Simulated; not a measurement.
# GePN (singlet): correlated methods under varied settings at a displaced geometry (v2)

Aim: run GePN (singlet) at one geometry under a spread of methods and options, and see what each costs and gives.

Program: an electronic-structure code, Gaussian basis. Level of theory: the settings change from run to run. These are calculated values, not measurements.

29 further runs of the same task are left out: 9 for a known fault of the program, 9 that didn't finish, 11 set aside as unsound or not needed. Runs told in other sessions of the task aren't counted.

## 1. What is computed

The geometry is a PBE0/def2-TZVP stationary point (not a proven minimum) with its atoms shifted at random (size 0.100 Å). No spin-orbit coupling is included. The filled d shell of Ge may be among the frozen orbitals whatever the setting's name suggests.

3 atoms, charge 0, spin multiplicity 1.

Atoms are counted from 1 here; the program's logs count them from 0.

Bond lengths: Ge1–P2 2.250 Å, P2–N3 1.518 Å. Angles: Ge1–P2–N3 172.8°.

## 2. CCSD(T) on RHF/def2-SVP

Input file in.yaml:

```yaml
crystal:
  periodic: [false, false, false]
  atoms:
    - {symbol: Ge, position_ang: [0.084376, 0.005225, 2.001398]}
    - {symbol: P, position_ang: [-0.080498, 0.013599, -0.243037]}
    - {symbol: N, position_ang: [-0.003878, -0.018825, -1.758361]}
basis:
  gaussian: {orbitals: def2-SVP}
magnetization: {spin_polarized: false}
correlation: {method: ccsd_t, electrons: outside_noble_gas}
scf: {lower_state_search: full}
```

Started as:

```bash
> dft run in.yaml --threads 1 --pin off --events-out ev --progress --plain --max-ram 2393MiB
```

Output:

```text
Functional definition: HF
  name "HF"
  cite "Fock, Z. Phys. 61, 126 (1930) doi:10.1007/BF01340294"
  parent pbe
  exchange = exact_x
  correlation = 0
614 factors; integrals over basis functions are off by at most 1.0e-3 eV
mean field evaluation 1: about -67205.9697 eV, gradient 4.2e1 eV
mean field evaluation 2: about -67206.0565 eV, gradient 4.2e1 eV
mean field evaluation 4: about -67211.3336 eV, gradient 4.1e0 eV
mean field evaluation 8: about -67211.5603 eV, gradient 1.1e0 eV
mean field evaluation 16: about -67211.5813 eV, gradient 3.1e-4 eV
mean field evaluation 32: about -67211.5811 eV, gradient 7.1e-2 eV
mean field evaluation 64: about -67199.7600 eV, gradient 4.3e-1 eV
mean field evaluation 96: about -67211.5693 eV, gradient 7.1e-1 eV
mean field evaluation 128: about -67200.3521 eV, gradient 4.1e0 eV
mean field evaluation 160: about -67211.5813 eV, gradient 1.6e-3 eV
mean field evaluation 192: about -67211.5792 eV, gradient 2.4e-1 eV
mean field evaluation 224: about -67211.5727 eV, gradient 4.7e-1 eV
mean field evaluation 256: about -67210.9092 eV, gradient 7.4e0 eV
mean field evaluation 288: about -67199.7030 eV, gradient 6.0e-1 eV
mean field evaluation 320: about -67211.5754 eV, gradient 9.8e-3 eV
mean field evaluation 352: about -67211.5080 eV, gradient 2.0e0 eV
mean field evaluation 384: about -67203.7898 eV, gradient 2.4e1 eV
mean field evaluation 416: about -67197.3173 eV, gradient 3.7e1 eV
mean field evaluation 448: about -67195.8720 eV, gradient 1.7e1 eV
mean field -67211.58128375 eV, -2469.9800545317 hartree, gradient 1.9e-6 eV, S^2 0.000000; 12 other end points of the search recorded, 0 dependent functions left out; unrestricted orbitals would lower it
determinant -67211.58128375 eV, -2469.9800545317 hartree, with singles and doubles -67221.90853659 eV, -2470.3595740736 hartree
determinant -67211.57543835 eV, -2469.9798397173 hartree, with singles and doubles -67221.90435465 eV, -2470.3594203901 hartree
determinant -67199.76321622 eV, -2469.5457485606 hartree, with singles and doubles -67208.41251170 eV, -2469.8636043068 hartree
determinant -67211.58128375 eV, -2469.9800545317 hartree, with singles and doubles -67221.90924682 eV, -2470.3596001742 hartree
determinant -67211.57543835 eV, -2469.9798397173 hartree, with singles and doubles -67221.90507897 eV, -2470.3594470085 hartree
mean field evaluation 480: about -67211.5813 eV, gradient 6.4e-7 eV
unrestricted determinant -67212.71819390 eV, -2470.0218352093 hartree, S^2 1.3299
20 core orbitals not correlated: weight in the atoms' cores, before any rotation towards them, 1.000 or more for the frozen orbitals, at most 0.000 for the correlated occupied ones
reference -67211.58128375 eV, -2469.9800545317 hartree; 7, 7 occupied and 37, 37 virtual orbitals, 614 factors
second order -9.81592514 eV of doubles, -0.00000000 eV of singles
cycle   1  -10.32796559 eV  change   -2.5e-6 eV  update   2.9e-6
perturbative correction -0.67242986 eV, -0.0247113415 hartree
Total energy: -67222.58167919 eV, -2470.3843116078 hartree
```

It took 14 s on 1 thread of Arm Neoverse V1, shared host.

From the report: correlation -11.0004 eV; T1 0.037; largest double amplitude 0.12.

## 3. CCSD on RHF/aug-cc-pVDZ

in.yaml, as its differences from that of step 2:

```diff
@@ -7,5 +7,4 @@
 basis:
-  gaussian: {orbitals: def2-SVP}
+  gaussian: {orbitals: aug-cc-pVDZ}
 magnetization: {spin_polarized: false}
-correlation: {method: ccsd_t, electrons: outside_noble_gas}
-scf: {lower_state_search: full}
+correlation: {method: ccsd, electrons: valence}
```

Launched as before.

Output:

```text
Functional definition: HF
  name "HF"
  cite "Fock, Z. Phys. 61, 126 (1930) doi:10.1007/BF01340294"
  parent pbe
  exchange = exact_x
  correlation = 0
920 factors; integrals over basis functions are off by at most 7.8e-4 eV
mean field evaluation 1: about -67216.1946 eV, gradient 4.5e1 eV
mean field evaluation 2: about -67216.1968 eV, gradient 4.5e1 eV
mean field evaluation 4: about -67222.3328 eV, gradient 4.6e0 eV
mean field evaluation 8: about -67222.6153 eV, gradient 4.3e-1 eV
mean field evaluation 16: about -67222.6192 eV, gradient 2.9e-9 eV
mean field evaluation 32: about -67222.6192 eV, gradient 1.7e-3 eV
mean field evaluation 64: about -67222.5891 eV, gradient 2.1e0 eV
mean field evaluation 96: about -67222.6179 eV, gradient 9.3e-3 eV
mean field evaluation 128: about -67222.6146 eV, gradient 3.4e-1 eV
mean field evaluation 160: about -67222.6112 eV, gradient 3.5e-1 eV
mean field evaluation 192: about -67222.6123 eV, gradient 3.8e-2 eV
mean field evaluation 224: about -67202.7355 eV, gradient 5.3e1 eV
mean field evaluation 256: about -67210.9200 eV, gradient 1.3e-3 eV
mean field evaluation 288: about -67197.5997 eV, gradient 2.2e1 eV
mean field evaluation 320: about -67222.6096 eV, gradient 4.0e-2 eV
mean field evaluation 352: about -67206.6627 eV, gradient 2.9e1 eV
mean field evaluation 384: about -67222.6179 eV, gradient 2.8e-1 eV
mean field -67222.61923107 eV, -2470.3856916141 hartree, gradient 1.1e-9 eV, S^2 0.000000; 12 other end points of the search recorded, 0 dependent functions left out; unrestricted orbitals would lower it
mean field evaluation 416: about -67223.6636 eV, gradient 3.6e-1 eV
determinant -67222.61923107 eV, -2470.3856916141 hartree, with singles and doubles -67233.89072468 eV, -2470.7999113641 hartree
determinant -67222.61199402 eV, -2470.3854256573 hartree, with singles and doubles -67233.88491359 eV, -2470.7996978106 hartree
determinant -67210.92001683 eV, -2469.9557534208 hartree, with singles and doubles -67220.69158176 eV, -2470.3148518086 hartree
determinant -67222.61923107 eV, -2470.3856916141 hartree, with singles and doubles -67233.88637294 eV, -2470.7997514407 hartree
determinant -67222.61199402 eV, -2470.3854256573 hartree, with singles and doubles -67233.88032948 eV, -2470.7995293475 hartree
unrestricted determinant -67223.71812192 eV, -2470.4260751080 hartree, S^2 1.3139
15 core orbitals not correlated: weight in the atoms' cores, before any rotation towards them, 1.000 or more for the frozen orbitals, at most 0.000 for the correlated occupied ones
reference -67222.61923107 eV, -2470.3856916141 hartree; 12, 12 occupied and 59, 59 virtual orbitals, 920 factors
second order -10.83711379 eV of doubles, -0.00000000 eV of singles
cycle   1  -11.26714419 eV  change   -2.3e-6 eV  update   4.0e-6
WARN: the results are in doubt because among natural orbitals full CI differs from the method by -0.131 eV
Total energy: -67233.88637527 eV, -2470.7997515260 hartree
In doubt: among natural orbitals full CI differs from the method by -0.131 eV
```

It took 33 s on 1 thread of Arm Neoverse V1, shared host; peak memory 0.26 GiB.

From the report: correlation -11.2671 eV; T1 0.026; largest double amplitude 0.08. Mind the lines of doubt at the end of the log.

## 4. NEVPT4(SD)(6,4)/STO-3G

in.yaml, as its differences from that of step 3:

```diff
@@ -7,4 +7,4 @@
 basis:
-  gaussian: {orbitals: aug-cc-pVDZ}
-magnetization: {spin_polarized: false}
-correlation: {method: ccsd, electrons: valence}
+  gaussian: {orbitals: STO-3G}
+correlation: {method: fic_nevpt4_sd, electrons: outside_noble_gas, active_space: {window: {electrons: 6, orbitals: 4}}}
+accuracy: high
```

The command is unchanged.

Output:

```text
Functional definition: HF
  name "HF"
  cite "Fock, Z. Phys. 61, 126 (1930) doi:10.1007/BF01340294"
  parent pbe
  exchange = exact_x
  correlation = 0
471 factors; integrals over basis functions are off by at most 1.0e-8 eV
mean field evaluation 1: about -66449.0933 eV, gradient 3.8e1 eV
mean field evaluation 2: about -66449.1324 eV, gradient 3.8e1 eV
mean field evaluation 4: about -66454.5058 eV, gradient 3.9e0 eV
mean field evaluation 8: about -66454.7828 eV, gradient 2.4e-1 eV
mean field evaluation 16: about -66454.7825 eV, gradient 1.0e-8 eV
mean field evaluation 32: about -66441.1507 eV, gradient 5.9e0 eV
mean field evaluation 64: about -66454.7502 eV, gradient 1.8e0 eV
mean field evaluation 96: about -66454.7825 eV, gradient 1.0e-2 eV
mean field evaluation 128: about -66454.7782 eV, gradient 4.7e-1 eV
mean field evaluation 160: about -66435.0739 eV, gradient 1.1e1 eV
mean field evaluation 192: about -66454.4645 eV, gradient 4.0e0 eV
mean field -66454.78251622 eV, -2442.1682128016 hartree, gradient 1.1e-8 eV, S^2 0.000000; 10 other end points of the search recorded, 0 dependent functions left out; unrestricted orbitals would lower it
reference -66454.78251622 eV, -2442.1682128016 hartree; 27, 27 occupied and 5, 5 virtual orbitals, 471 factors
state -66456.10458728 eV, -2442.2167980170 hartree
state -66456.10458728 eV, -2442.2167980170 hartree; corrected -66460.33129749 eV, -2442.3721267524 hartree
state -66455.19334973 eV, -2442.1833106545 hartree
state -66455.19334973 eV, -2442.1833106545 hartree; corrected -66460.27802050 eV, -2442.3701688588 hartree
state -66456.10458728 eV, -2442.2167980170 hartree; corrected -66460.33129749 eV, -2442.3721267524 hartree
Total energy: -66460.33129749 eV, -2442.3721267524 hartree
```

Run time: 11 s. Hardware: 1 thread of Arm Neoverse V1, shared host.

From the report: 8 determinants; active occupations 2.00, 1.99, 1.86, 0.15.

(Part 1 of 2 ends here.)
